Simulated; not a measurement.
# GePt2: a trial structure relaxed, part 3 of 3

Where does GePt2 go from the start given, structure listed in a database for this formula (P-62m, No. 189)?

DFT PBE, scalar-relativistic, plane waves, PAW.

### 4 Full relaxation

input.yaml

```yaml
crystal:
  lattice:
    - [6.871918834, 0.0, 0.0]
    - [-3.435959417, 5.951256283, 0.0]
    - [0.0, 0.0, 3.4856592127]
  atoms:
    - { symbol: Ge, position: [0.6666666667, 0.3333333333, 0.0] }
    - { symbol: Ge, position: [0.3333333333, 0.6666666667, 0.0] }
    - { symbol: Ge, position: [0.0, 0.0, 0.5] }
    - { symbol: Pt, position: [0.6267752164, 0.0, 0.5] }
    - { symbol: Pt, position: [0.3732247836, 0.3732247836, 0.5] }
    - { symbol: Pt, position: [0.0, 0.6267752164, 0.5] }
    - { symbol: Pt, position: [0.0, 0.289268517, 0.0] }
    - { symbol: Pt, position: [0.710731483, 0.710731483, 0.0] }
    - { symbol: Pt, position: [0.289268517, 0.0, 0.0] }
basis:
  ecutwfc: 420
kpoints:
  mp_grid: { grid: [6, 6, 12] }
hamiltonian:
  xc: pbe
scf:
  occupations: { method: gaussian, width: 0.1 }
output:
  forces: true
  stress: true
  eigenvalues: true
relax:
  adjacent_minimum: "off"
  f_tol: 0.01
  max_steps: 80
  cell: { stress_tol: 0.05 }
```

Started as:

```sh
> dft run input.yaml --threads 1 --pin off --max-ram 2560MiB --backend cpu --events-out ev --progress --plain --runs-dir out
```

Output:

```text
Warning: RAYON_NUM_THREADS=1 ignored (pool sized by the plan → 1); use --threads N
Engine: dft, aarch64-unknown-linux-gnu
Pseudopotentials: kind: paw
Pseudopotential: Ge, paw, valence charge 14, recommended cutoff 420 eV (normal), Ge.paw
Pseudopotential: Pt, paw, valence charge 18, recommended cutoff 420 eV (normal), Pt.paw
Functional definition: PBE
  parameter kappa = 0.804
  parameter beta = 0.06672455060314922
  exchange = pbe_x(kappa = kappa, mu = beta*pi^2/3)
  correlation = pbe_c(beta = beta)
Crystal: 9 atoms, lattice volume = 142.551 Å³
Basis set: ecut = 420 eV, 2771 PW (Γ), exchange–correlation on 96×96×48 points (8 copies of the dense FFT grid, shifted against one another)
Bands: 90, of which v1, the nominal top of the filled ones, is band 75 counted from 1 (74 counted from 0)
Symmetry: 12 space group operations
Space group: P-62m (ITA 189), of the structure as read, at distance tolerance 5.2e-5 Å
k-points: 49 of 432 (time reversal used)
Non-local potential: Ge, projectors of the file, l = 0: 2, l = 1: 2, l = 2: 3, l = 3: 1
Non-local potential: Pt, projectors of the file, l = 0: 3, l = 1: 2, l = 2: 2, l = 3: 1
PAW form: soft (Blöchl's): semilocal exchange-correlation on the pseudo side does not see the compensation charge
PAW one-centre angular grid: Ge, 590 points (default); XC on 64 Gauss nodes
PAW one-centre angular grid: Pt, 590 points (default); XC on 64 Gauss nodes
Initial density: superposition of atomic densities (neutral atoms: chi_scale 0, normalization atom), corrected by the library's trained network
Initial wavefunctions: pseudopotential atomic-orbital guess
Functional: x = pbe(κ = 0.804, μ = 0.2195149727645171), c = pbe(β = 0.06672455060314922)
SCF iter   1: F=—  HF=-88026.143495 eV  |F-HF|=—  |Δ(HF+E_count)|=         —  Δρ=5.09e-3  dr2=2.59e-2  ethr=1.77e-3  ⟨swp⟩=5.2  Hψ=14487  notcnv=0  defer=113
preconditioner: auto → Kerker (q_TF=auto, 2.752 Å⁻¹)  [metal: Δε(μ)=0.021 eV  Ē_g=14.749 eV  σ=0.100 eV  W_gap=0.12  n_scr=44 (ndim 8)  ℏωp=31.4 eV  f_vac=0.000  D(μ)=1.46/eV (n_scr^D=6)]
SCF iter   2: F=—  HF=-88026.146593 eV  |F-HF|=—  |Δ(HF+E_count)|=   3.10e-3  Δρ=2.88e-3  dr2=9.72e-3  ethr=1.73e-5  ⟨swp⟩=1.9  Hψ=6075  notcnv=0  defer=115
SCF iter   3: F=—  HF=-88026.145805 eV  |F-HF|=—  |Δ(HF+E_count)|=   7.89e-4  Δρ=4.24e-4  dr2=4.50e-4  ethr=6.48e-6  ⟨swp⟩=2.0  Hψ=5784  notcnv=0  defer=115
SCF iter   4: F=—  HF=-88026.145714 eV  |F-HF|=—  |Δ(HF+E_count)|=   9.10e-5  Δρ=1.72e-4  dr2=5.92e-5  ethr=3.00e-7  ⟨swp⟩=2.0  Hψ=6415  notcnv=0  defer=115
SCF iter   5: F=—  HF=-88026.145649 eV  |F-HF|=—  |Δ(HF+E_count)|=   6.44e-5  Δρ=7.30e-5  dr2=1.16e-5  ethr=3.95e-8  ⟨swp⟩=2.0  Hψ=6412  notcnv=0  defer=115
SCF iter   6: F=—  HF=-88026.145648 eV  |F-HF|=—  |Δ(HF+E_count)|=   1.66e-6  Δρ=2.33e-5  dr2=7.70e-7  ethr=7.75e-9  ⟨swp⟩=2.0  Hψ=6529  notcnv=0  defer=115
SCF iter   7: F=-88026.145648 eV  HF=-88026.145648 eV  |F-HF|=1.73e-8  |Δ(HF+E_count)|=   2.89e-8  Δρ=4.62e-6  dr2=3.98e-8  ethr=6.67e-11  ⟨swp⟩=8.5  Hψ=17088  notcnv=0
SCF 1 converged in 7 iterations: F = -88026.145648 eV  dr2 = 3.98e-8
relax step   1: F+E_penalty+E_count = -88026.14564784 eV  Δ(F+E_penalty+E_count) = +0.000e0 eV  max|allowed force component| = 3.218e-2 eV/Å  Δτ_max = 0.0000 Å  P = +0.136 GPa  Ω = 142.551 Å³  (7 SCF iters, dr2 threshold 1.00e-7 eV, accepted)
Crystal: 9 atoms, lattice volume = 143.258 Å³
Basis set: ecut = 420 eV, 2783 PW (Γ), exchange–correlation on 96×96×48 points (8 copies of the dense FFT grid, shifted against one another)
Initial density: handed on by an earlier stage of this run
Initial wavefunctions: those handed on with the density
iter 1 solved again at ethr=2.97e-6 eV; its pass at ethr=3.10e-3 eV (dr2=4.45e-3 eV) is discarded
SCF iter   1: F=—  HF=-88026.154206 eV  |F-HF|=—  |Δ(HF+E_count)|=         —  Δρ=2.35e-3  dr2=5.00e-3  ethr=2.97e-6  ⟨swp⟩=2.0  Hψ=20830  notcnv=0
preconditioner: auto → Kerker (q_TF=auto, 2.749 Å⁻¹)  [metal: Δε(μ)=0.072 eV  Ē_g=14.709 eV  σ=0.100 eV  W_gap=0.34  n_scr=44 (ndim 8)  ℏωp=31.3 eV  f_vac=0.000  D(μ)=1.31/eV (n_scr^D=6)]
SCF iter   2: F=—  HF=-88026.153456 eV  |F-HF|=—  |Δ(HF+E_count)|=   7.50e-4  Δρ=1.35e-3  dr2=1.76e-3  ethr=2.97e-6  ⟨swp⟩=1.0  Hψ=4410  notcnv=0
SCF iter   3: F=—  HF=-88026.153076 eV  |F-HF|=—  |Δ(HF+E_count)|=   3.81e-4  Δρ=1.57e-4  dr2=2.77e-5  ethr=1.17e-6  ⟨swp⟩=2.0  Hψ=6030  notcnv=0
SCF iter   4: F=—  HF=-88026.153034 eV  |F-HF|=—  |Δ(HF+E_count)|=   4.13e-5  Δρ=7.23e-5  dr2=6.66e-6  ethr=1.84e-8  ⟨swp⟩=2.1  Hψ=6668  notcnv=0
SCF iter   5: F=—  HF=-88026.153032 eV  |F-HF|=—  |Δ(HF+E_count)|=   2.32e-6  Δρ=2.56e-5  dr2=1.41e-6  ethr=4.44e-9  ⟨swp⟩=2.0  Hψ=5323  notcnv=0
SCF iter   6: F=-88026.153032 eV  HF=-88026.153032 eV  |F-HF|=8.37e-8  |Δ(HF+E_count)|=   1.12e-7  Δρ=7.11e-6  dr2=1.47e-7  ethr=6.00e-10  ⟨swp⟩=4.0  Hψ=12781  notcnv=0
SCF 2 converged in 6 iterations: F = -88026.153032 eV  dr2 = 1.47e-7
relax step   2: F+E_penalty+E_count = -88026.15303181 eV  Δ(F+E_penalty+E_count) = -7.384e-3 eV  max|allowed force component| = 3.082e-2 eV/Å  Δτ_max = 0.0159 Å  P = -0.593 GPa  Ω = 143.258 Å³  energy of the carried Pulay correction = -2.898e-4 eV  (6 SCF iters, dr2 threshold 9.00e-7 eV, accepted)
Crystal: 9 atoms, lattice volume = 142.481 Å³
Basis set: ecut = 420 eV, 2807 PW (Γ), exchange–correlation on 96×96×48 points (8 copies of the dense FFT grid, shifted against one another)
iter 1 solved again at ethr=1.71e-6 eV; its pass at ethr=3.10e-3 eV (dr2=2.56e-3 eV) is discarded
SCF iter   1: F=—  HF=-88026.155513 eV  |F-HF|=—  |Δ(HF+E_count)|=         —  Δρ=1.71e-3  dr2=2.37e-3  ethr=1.71e-6  ⟨swp⟩=2.0  Hψ=19582  notcnv=0
preconditioner: auto → Kerker (q_TF=auto, 2.752 Å⁻¹)  [metal: Δε(μ)=0.016 eV  Ē_g=14.763 eV  σ=0.100 eV  W_gap=0.09  n_scr=44 (ndim 8)  ℏωp=31.4 eV  f_vac=0.000  D(μ)=1.42/eV (n_scr^D=6)]
SCF iter   2: F=—  HF=-88026.155167 eV  |F-HF|=—  |Δ(HF+E_count)|=   3.47e-4  Δρ=9.81e-4  dr2=8.79e-4  ethr=1.58e-6  ⟨swp⟩=1.0  Hψ=4410  notcnv=0
SCF iter   3: F=—  HF=-88026.154936 eV  |F-HF|=—  |Δ(HF+E_count)|=   2.30e-4  Δρ=1.15e-4  dr2=2.15e-5  ethr=5.86e-7  ⟨swp⟩=2.0  Hψ=6031  notcnv=0
SCF iter   4: F=—  HF=-88026.154932 eV  |F-HF|=—  |Δ(HF+E_count)|=   4.10e-6  Δρ=5.42e-5  dr2=4.55e-6  ethr=1.44e-8  ⟨swp⟩=2.0  Hψ=6663  notcnv=0
iter 5 did not close the SCF: its close was put off for the readings that it lacked (scf_convergence_deferred on its scf_iter line)
SCF iter   5: F=-88026.154930 eV  HF=-88026.154930 eV  |F-HF|=3.02e-7  |Δ(HF+E_count)|=   2.14e-6  Δρ=1.62e-5  dr2=6.20e-7  ethr=3.04e-9  ⟨swp⟩=2.0  Hψ=5589  notcnv=0
SCF iter   6: F=-88026.154930 eV  HF=-88026.154930 eV  |F-HF|=2.22e-8  |Δ(HF+E_count)|=   6.75e-8  Δρ=4.88e-6  dr2=4.60e-8  ethr=4.14e-10  ⟨swp⟩=2.0  Hψ=14431  notcnv=0
SCF 3 converged in 6 iterations: F = -88026.154930 eV  dr2 = 4.60e-8
relax step   3: F+E_penalty+E_count = -88026.15493005 eV  Δ(F+E_penalty+E_count) = -1.898e-3 eV  max|allowed force component| = 2.311e-2 eV/Å  Δτ_max = 0.0137 Å  P = +0.447 GPa  Ω = 142.481 Å³  energy of the carried Pulay correction = +2.889e-5 eV  (6 SCF iters, dr2 threshold 9.00e-7 eV, accepted)
[... 12 lines left out ...]
relax step   4: F+E_penalty+E_count = -88026.15535593 eV  Δ(F+E_penalty+E_count) = -4.259e-4 eV  max|allowed force component| = 1.654e-2 eV/Å  Δτ_max = 0.0010 Å  P = +0.069 GPa  Ω = 142.739 Å³  energy of the carried Pulay correction = -7.704e-5 eV  (6 SCF iters, dr2 threshold 7.44e-7 eV, accepted)
[... 10 lines left out ...]
relax step   5: F+E_penalty+E_count = -88026.15556813 eV  Δ(F+E_penalty+E_count) = -2.122e-4 eV  max|allowed force component| = 1.410e-3 eV/Å  Δτ_max = 0.0052 Å  P = -0.002 GPa  Ω = 142.720 Å³  energy of the carried Pulay correction = -6.941e-5 eV  (6 SCF iters, dr2 threshold 3.37e-8 eV, accepted)
Initial wavefunctions: pseudopotential atomic-orbital guess (no wavefunctions were taken with the density)
iter 1 solved again at ethr=8.59e-8 eV; its pass at ethr=3.10e-3 eV (dr2=1.29e-4 eV) is discarded
SCF iter   1: F=—  HF=-88026.154567 eV  |F-HF|=—  |Δ(HF+E_count)|=         —  Δρ=4.56e-4  dr2=6.47e-6  ethr=8.59e-8  ⟨swp⟩=3.0  Hψ=24752  notcnv=0
SCF iter   2: F=—  HF=-88026.155289 eV  |F-HF|=—  |Δ(HF+E_count)|=   7.22e-4  Δρ=2.32e-4  dr2=1.66e-6  ethr=4.32e-9  ⟨swp⟩=1.1  Hψ=4415  notcnv=0
SCF iter   3: F=—  HF=-88026.155536 eV  |F-HF|=—  |Δ(HF+E_count)|=   2.47e-4  Δρ=1.99e-6  dr2=2.03e-9  ethr=1.11e-9  ⟨swp⟩=1.0  Hψ=4410  notcnv=0
SCF iter   4: F=—  HF=-88026.155536 eV  |F-HF|=—  |Δ(HF+E_count)|=   2.55e-9  Δρ=6.35e-7  dr2=3.33e-10  ethr=1.35e-12  ⟨swp⟩=2.0  Hψ=8006  notcnv=0
iter 5 did not close the SCF: its close was put off for the readings that it lacked (scf_convergence_deferred on its scf_iter line)
SCF iter   5: F=-88026.155536 eV  HF=-88026.155536 eV  |F-HF|=1.46e-11  |Δ(HF+E_count)|=  1.60e-10  Δρ=2.61e-7  dr2=8.75e-11  ethr=1.00e-12  ⟨swp⟩=2.0  Hψ=5039  notcnv=0
SCF iter   6: F=-88026.155536 eV  HF=-88026.155536 eV  |F-HF|=1.46e-11  |Δ(HF+E_count)|=  1.46e-11  Δρ=8.67e-8  dr2=1.66e-11  ethr=1.00e-12  ⟨swp⟩=2.6  Hψ=12835  notcnv=0
SCF 6 converged in 6 iterations: F = -88026.155536 eV  dr2 = 1.66e-11
relax step   6: F+E_penalty+E_count = -88026.15553584 eV  Δ(F+E_penalty+E_count) = +3.230e-5 eV  max|allowed force component| = 1.443e-3 eV/Å  Δτ_max = 0.0000 Å  P = -0.001 GPa  Ω = 142.720 Å³  stress off target by 1.00e-2 GPa  SCF on the basis re-selected at this cell (its energy is not comparable with the rows above)  (6 SCF iters)
basis re-selected at this cell: Δ(F+E_penalty+E_count) = +3.230e-5 eV, ΔP = +0.000 GPa vs the last step (what re-selecting the basis moved, of the pressure what is left beyond the Pulay correction that the steps carried, after the strain that the cell walked since its last selection, with what the two solves' SCF thresholds leave and, on support functions, any second-order correction that the steps lacked; it is no measure of the basis error at this ecutwfc). This SCF's stress stands 1.00e-2 GPa from its target on what of the cell is left free (relax.cell.stress_tol is 5.00e-2 GPa) and its largest allowed force component is 1.44e-3 eV/Å (relax.f_tol is 1.00e-2 eV/Å): within both
SCF converged after 6 iterations
Free energy (F): -88026.155536 eV
Harris-Foulkes:  -88026.155536 eV  (|F-HF|=1.46e-11)
Internal energy: -88026.148398 eV  (E = F + TS)
E sigma→0 (E₀):  -88026.151967 eV
Entropy (-TS):   -0.007138 eV (-0.793 meV/atom)
Fermi energy:    19.229316 eV
--- Per-component energies (eV) ---
  E_band       = -1221.366655
  E_kinetic    = 4169.826590
  E_local      = -15620.806521  (includes V_loc(G=0)·N_el)
  E_nonlocal   = 2462.247326
  E_hartree    = 6230.878779
  E_xc         = -1798.962577
  E_vxc        = -2013.417420  (∫ρ·V_xc dr)
  E_paw        = -62791.357619  (= ΣΔE_a)
  E_vpaw       = -2680.976491  (= ΣTr[D̂ρ^β])
  E_aug_tail   = 0.002161  (compensation charges beyond the density's cutoff)
  E_ewald      = -20677.976537
  E_smearing   = -0.007138  (= −TS)
  E_closure    = -0.000000  (closes the sum)
  Σ components = -88026.155536   (vs F -88026.155536, Δ=0.00e0)
--- Forces (eV/Å), atoms counted from 1 ---
  atom   1  Ge    -0.00000000     0.00000000     0.00000000
  atom   2  Ge    -0.00000000    -0.00000000     0.00000000
  atom   3  Ge     0.00000000     0.00000000    -0.00000000
  atom   4  Pt     0.00122306     0.00000000     0.00000000
  atom   5  Pt    -0.00061153    -0.00105920    -0.00000000
  atom   6  Pt    -0.00061153     0.00105920     0.00000000
  atom   7  Pt     0.00072164    -0.00124992     0.00000000
  atom   8  Pt     0.00072164     0.00124992    -0.00000000
  atom   9  Pt    -0.00144328     0.00000000     0.00000000
  max |Σ_I F_I| component: 1.20e-16 eV/Å
--- Stress (GPa, compression-positive) ---
        0.003304      -0.000000       0.000000
       -0.000000       0.003304       0.000000
        0.000000       0.000000      -0.010010
  P = ⅓ Tr σ = -0.0011 GPa (-0.011 kbar)
--- Band table (eV; the first three rows and the last of 49) ---
  k-point 0: bands = ["-79.2592", "-79.2586", "-79.2586", "-78.8095", "-78.8095", "-78.8094", "-33.6127", "-33.6127", "-33.6099", "-33.5925", "-33.5676", "-33.5676", "-33.4046", "-33.3893", "-33.3893", "-33.1369", "-33.1369", "-33.1315", "-33.0712", "-33.0712", "-33.0579", "-32.9955", "-32.9955", "-32.9954", "-5.7284", "-5.7173", "-5.7173", "-5.7131", "-5.7087", "-5.6972", "-5.6972", "-5.6821", "-5.6821", "-5.6805", "-5.6805", "-5.6647", "-5.6647", "-5.6583", "-5.6583", "6.9843", "9.0839", "9.4423", "12.7651", "12.7651", "12.8539", "12.8539", "13.8923", "13.9131", "13.9131", "14.0910", "14.2086", "15.0749", "15.0749", "15.2213", "15.2213", "15.5717", "15.5717", "15.8884", "15.9703", "15.9703", "16.2770", "16.2770", "16.5306", "16.5306", "16.8422", "16.9281", "17.3659", "17.3659", "17.6659", "17.7769", "17.8153", "17.8153", "17.9592", "17.9592", "18.0547", "18.3280", "19.7530", "21.1544", "24.1224", "24.2414", "24.2414", "24.3556", "24.6474", "25.2819", "25.2819", "25.7477", "27.0550", "27.7838", "27.7838", "28.3873"]
  k-point 1: bands = ["-79.2591", "-79.2586", "-79.2586", "-78.8094", "-78.8094", "-78.8094", "-33.6128", "-33.6128", "-33.6094", "-33.5918", "-33.5676", "-33.5676", "-33.4046", "-33.3916", "-33.3916", "-33.1362", "-33.1362", "-33.1321", "-33.0712", "-33.0712", "-33.0596", "-32.9958", "-32.9952", "-32.9952", "-5.7269", "-5.7177", "-5.7177", "-5.7119", "-5.7075", "-5.6971", "-5.6971", "-5.6823", "-5.6823", "-5.6810", "-5.6810", "-5.6645", "-5.6645", "-5.6583", "-5.6583", "7.0690", "9.1244", "9.4660", "12.8358", "12.8358", "12.9083", "12.9083", "13.8499", "13.8902", "13.8902", "14.0910", "14.2070", "14.9581", "14.9581", "15.1875", "15.1875", "15.4681", "15.4681", "15.8058", "15.9932", "15.9932", "16.4324", "16.4324", "16.6598", "16.6598", "16.7708", "16.7771", "17.3700", "17.3700", "17.6159", "17.7191", "17.8556", "17.8556", "18.0214", "18.0214", "18.2656", "18.4954", "19.2790", "21.0857", "23.5752", "23.9736", "24.2162", "24.2162", "25.3119", "25.4174", "25.4174", "26.7279", "26.9893", "26.9893", "27.4932", "27.7100"]
  k-point 2: bands = ["-79.2591", "-79.2585", "-79.2585", "-78.8094", "-78.8094", "-78.8094", "-33.6132", "-33.6132", "-33.6078", "-33.5898", "-33.5678", "-33.5678", "-33.4047", "-33.3977", "-33.3977", "-33.1342", "-33.1342", "-33.1339", "-33.0713", "-33.0713", "-33.0644", "-32.9971", "-32.9943", "-32.9943", "-5.7228", "-5.7187", "-5.7187", "-5.7086", "-5.7042", "-5.6970", "-5.6970", "-5.6830", "-5.6830", "-5.6824", "-5.6824", "-5.6642", "-5.6642", "-5.6584", "-5.6584", "7.3177", "9.2372", "9.5324", "13.0058", "13.0058", "13.0579", "13.0579", "13.7327", "13.8155", "13.8155", "14.0381", "14.2049", "14.8542", "14.8542", "14.9615", "14.9615", "15.5233", "15.5233", "15.5665", "15.8061", "15.8061", "16.4449", "16.7144", "16.8372", "16.8372", "16.9367", "16.9367", "17.4098", "17.4098", "17.4695", "17.5834", "17.9842", "17.9842", "18.1470", "18.1470", "18.3397", "18.7860", "18.8481", "20.8757", "22.5740", "23.8167", "24.0856", "24.0856", "25.3339", "25.3339", "26.0720", "26.0720", "26.3364", "26.3364", "26.6394", "28.3204"]
  k-point 48: bands = ["-79.2588", "-79.2584", "-79.2584", "-78.8093", "-78.8093", "-78.8093", "-33.6146", "-33.6146", "-33.6004", "-33.5855", "-33.5664", "-33.5664", "-33.4255", "-33.4112", "-33.4112", "-33.1377", "-33.1377", "-33.1208", "-33.0784", "-33.0745", "-33.0745", "-32.9956", "-32.9935", "-32.9935", "-5.7226", "-5.7226", "-5.7060", "-5.6963", "-5.6963", "-5.6925", "-5.6925", "-5.6884", "-5.6868", "-5.6868", "-5.6853", "-5.6639", "-5.6607", "-5.6607", "-5.6579", "9.2870", "9.5204", "9.5204", "11.8894", "12.6289", "12.6289", "13.8680", "13.8680", "14.1927", "14.3682", "14.4036", "14.4036", "14.5803", "14.8326", "14.8326", "15.3265", "15.3532", "15.3532", "15.7303", "15.8240", "15.8240", "15.9880", "15.9880", "16.5283", "17.2794", "17.2794", "17.2922", "17.3182", "17.3182", "17.3548", "17.7862", "18.0008", "18.0008", "18.0989", "18.0989", "18.1024", "20.7878", "20.7878", "21.0042", "21.1208", "21.6785", "21.6785", "23.7916", "24.2561", "24.2561", "24.8839", "24.8839", "25.4549", "25.5012", "25.5012", "26.3730"]
--- Relaxed structure (5 steps of the walk, 5 accepted, 1 SCFs on fresh bases) ---
  F+E_penalty+E_count = -88026.15553584 eV   max|allowed force component| = 1.443e-3 eV/Å   (the final SCF, on the basis selected at the relaxed cell)
  cell:  # Å, volume = 142.7204 Å³
    - [6.814871578442948, 2.1111725539443936e-18, -9.28965112803983e-34]
    - [-3.407435789221474, 5.901851910460149, -2.303192777542264e-34]
    - [-4.7120111310078295e-34, -4.069464158597671e-34, 3.5484606283916893]
  atoms:
    - { symbol: Ge, position: [0.6666666666666667, 0.33333333333333337, 0.0] }
    - { symbol: Ge, position: [0.3333333333333333, 0.6666666666666667, 2.1382117680737565e-50] }
    - { symbol: Ge, position: [-3.928013512188412e-21, -4.992878520346465e-20, 0.49999999999999994] }
    - { symbol: Pt, position: [0.6226307426167003, 3.8623086351874037e-20, 0.49999999999999994] }
    - { symbol: Pt, position: [0.37736925738329985, 0.3773692573832999, 0.49999999999999994] }
    - { symbol: Pt, position: [-5.551115123125783e-17, 0.6226307426167002, 0.49999999999999994] }
    - { symbol: Pt, position: [-1.9130125571414642e-69, 0.2844377057149866, -5.345529420184391e-51] }
    - { symbol: Pt, position: [0.7155622942850133, 0.7155622942850133, 0.0] }
    - { symbol: Pt, position: [0.2844377057149866, 5.3287546419217954e-20, 1.0691058840368783e-50] }
```

Wall time 6.9 min (1 thread of Arm Neoverse V1, shared host); peak memory 0.69 GiB.

Step by step:

```
step  E - E(step 1) (eV/cell)  largest force component (eV/Å)  pressure (GPa)  volume (Å³)
   1                   0.0000                          0.0322            0.14       142.55
   2                  -0.0074                          0.0308           -0.59       143.26
   3                  -0.0093                          0.0231            0.45       142.48
   4                  -0.0097                          0.0165            0.07       142.74
   5                  -0.0099                          0.0014            0.00       142.72
   6                  -0.0099                          0.0014            0.00       142.72
```

Step 1 is the start. Step 6 repeats the geometry before it on a plane-wave basis chosen anew for that cell, so its energy need not be comparable with the rows above.

|  | before | after | change |
| --- | --- | --- | --- |
| a (Å) | 6.872 | 6.815 | -0.8 % |
| b (Å) | 6.872 | 6.815 | -0.8 % |
| c (Å) | 3.486 | 3.548 | +1.8 % |
| volume (Å³/atom) | 15.84 | 15.86 | +0.1 % |
| shortest distance (Å) | 2.456 | 2.455 | 0.0 % |
| space group (0.01 Å) | P-62m | P-62m | same |

The run keeps the 12 symmetry operations of the start, so it could not have lowered the symmetry.

### 5 The same system, input altered

input.yaml

```yaml
crystal:
  lattice:
    - [6.8148715784, 0.0, 0.0]
    - [-3.4074357892, 5.9018519105, 0.0]
    - [0.0, 0.0, 3.5484606284]
  atoms:
    - { symbol: Ge, position: [0.6666666667, 0.3333333333, 0.0] }
    - { symbol: Ge, position: [0.3333333333, 0.6666666667, 0.0] }
    - { symbol: Ge, position: [0.0, 0.0, 0.5] }
    - { symbol: Pt, position: [0.6226307426, 0.0, 0.5] }
    - { symbol: Pt, position: [0.3773692574, 0.3773692574, 0.5] }
    - { symbol: Pt, position: [0.0, 0.6226307426, 0.5] }
    - { symbol: Pt, position: [0.0, 0.2844377057, 0.0] }
    - { symbol: Pt, position: [0.7155622943, 0.7155622943, 0.0] }
    - { symbol: Pt, position: [0.2844377057, 0.0, 0.0] }
basis:
  ecutwfc: 420
kpoints:
  mp_grid: { grid: [0, 6, 12] }
hamiltonian:
  xc: pbe
scf:
  occupations: { method: gaussian, width: 0.1 }
  max_iter: 75
output:
  forces: true
  eigenvalues: true
  stress: true
```

Started as:

```sh
> dft run input.yaml --threads 1 --pin off --max-ram 2560MiB --backend cpu --events-out ev --progress --plain --runs-dir out
```

Output:

```text
Error: invalid value for `kpoints.mp_grid.grid`: each dimension must be in 1..=255
```

Run time: 0.07 s. Hardware: 1 thread of Arm Neoverse V1, shared host; peak memory 0.073 GiB.

### 6 Why it ended so

The run ended at the input check. The line that matters: «invalid value for `kpoints.mp_grid.grid`: each dimension must be in 1..=255»

Look at the input: kpoints.mp_grid.grid is [0, 6, 12]. The mesh can't be built from what was typed.

The cure: set kpoints.mp_grid.grid to [6, 6, 12].

### 7 Results

This closing draws on all 3 parts. Changes of volume or cell count from the first structure of part 1.

Formation energies count from the elements, computed with the same settings in runs not shown here.

```
                          quantity                                                                       value
                              cell  a = 6.815 Å, b = 6.815 Å, c = 3.548 Å, α = 90.00°, β = 90.00°, γ = 120.00°
                       space group                                                             P-62m (No. 189)
                            volume                                                               15.86 Å³/atom
                   gap on the mesh                                                                none (metal)
formation energy from the elements                                                              -0.345 eV/atom
```

**Reading.** The space group stayed P-62m, and from the first guess the volume went from 15.50 to 15.86 Å³/atom. With -0.34 eV/atom it lies under the elements, which doesn't yet make it stable against other compounds of them. Spin-orbit coupling is left out for Pt.
